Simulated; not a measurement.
# AlGaN2: the cost of one run

Program: an electronic-structure code. Level of theory: DFT r2SCAN, scalar-relativistic, plane waves, PAW. These are calculated values, not measurements.

5 further runs of the same task are left out: 2 that didn't finish, 3 set aside as unsound or not needed.

### 1 The system as given

Symmetry: P3m1, No. 156, trigonal system. The conventional cell has a = 3.143 Å, b = 3.143 Å, c = 5.093 Å, α = 90.00°, β = 90.00°, γ = 120.00°. Around Al (site symmetry 3m) lie 4 N at 1.89 to 1.90 Å. Ga (site symmetry 3m) is surrounded by 4 N at 1.93 to 1.96 Å. N (site symmetry 3m) is surrounded by 3 Al at 1.90 Å and 1 Ga at 1.96 Å. Around N (site symmetry 3m) lie 1 Al at 1.89 Å and 3 Ga at 1.93 Å.

Coordinates:

```
CELL_PARAMETERS angstrom
-3.14337 0.00000 0.00000
0.00000 0.00000 -5.09303
0.00000 -5.44447 0.00000
ATOMIC_POSITIONS crystal
Al 0.00000 0.00069 0.00000
Al 0.50000 0.00069 0.50000
Ga 0.00000 0.50270 0.33333
Ga 0.50000 0.50270 0.83333
N 0.00000 0.88780 0.33333
N 0.50000 0.88780 0.83333
N 0.00000 0.37242 0.00000
N 0.50000 0.37242 0.50000
```

It goes back to an entry of the Materials Project, which need not be the stable form.

It is built from the cell relaxed beforehand with the same method (10.90 Å³/atom).

### 2 The reference: the undisturbed cell on the scan's mesh

Contents of input.yaml:

```yaml
crystal:
  lattice:
    - [-3.1433654436, 0.0, 0.0]
    - [0.0, 0.0, -5.0930331374]
    - [0.0, -5.444468655, 0.0]
  atoms:
    - { symbol: Al, position: [0.0, 0.0006872854, 0.0] }
    - { symbol: Al, position: [0.5, 0.0006872854, 0.5] }
    - { symbol: Ga, position: [1.0, 0.5026981085, 0.3333333333] }
    - { symbol: Ga, position: [0.5, 0.5026981085, 0.8333333333] }
    - { symbol: "N", position: [1.0, 0.8877964852, 0.3333333333] }
    - { symbol: "N", position: [0.5, 0.8877964852, 0.8333333333] }
    - { symbol: "N", position: [0.0, 0.3724181109, 0.0] }
    - { symbol: "N", position: [0.5, 0.3724181109, 0.5] }
basis:
  ecutwfc: 500
kpoints:
  mp_grid: { grid: [8, 4, 4] }
hamiltonian:
  xc: r2scan
scf:
  occupations: { method: gaussian, width: 0.05 }
output:
  forces: true
  stress: true
  eigenvalues: true
```

The run is started by

```sh
dft run input.yaml --threads 1 --pin off --max-ram 2560MiB --backend cpu --events-out ev --progress --plain --runs-dir out
```

**Question.** How long does this run take on 1 thread of Intel Xeon Platinum 8488C (Sapphire Rapids), shared host, and how much memory does it need?

About 30 s, with a peak of 0.58 GiB.
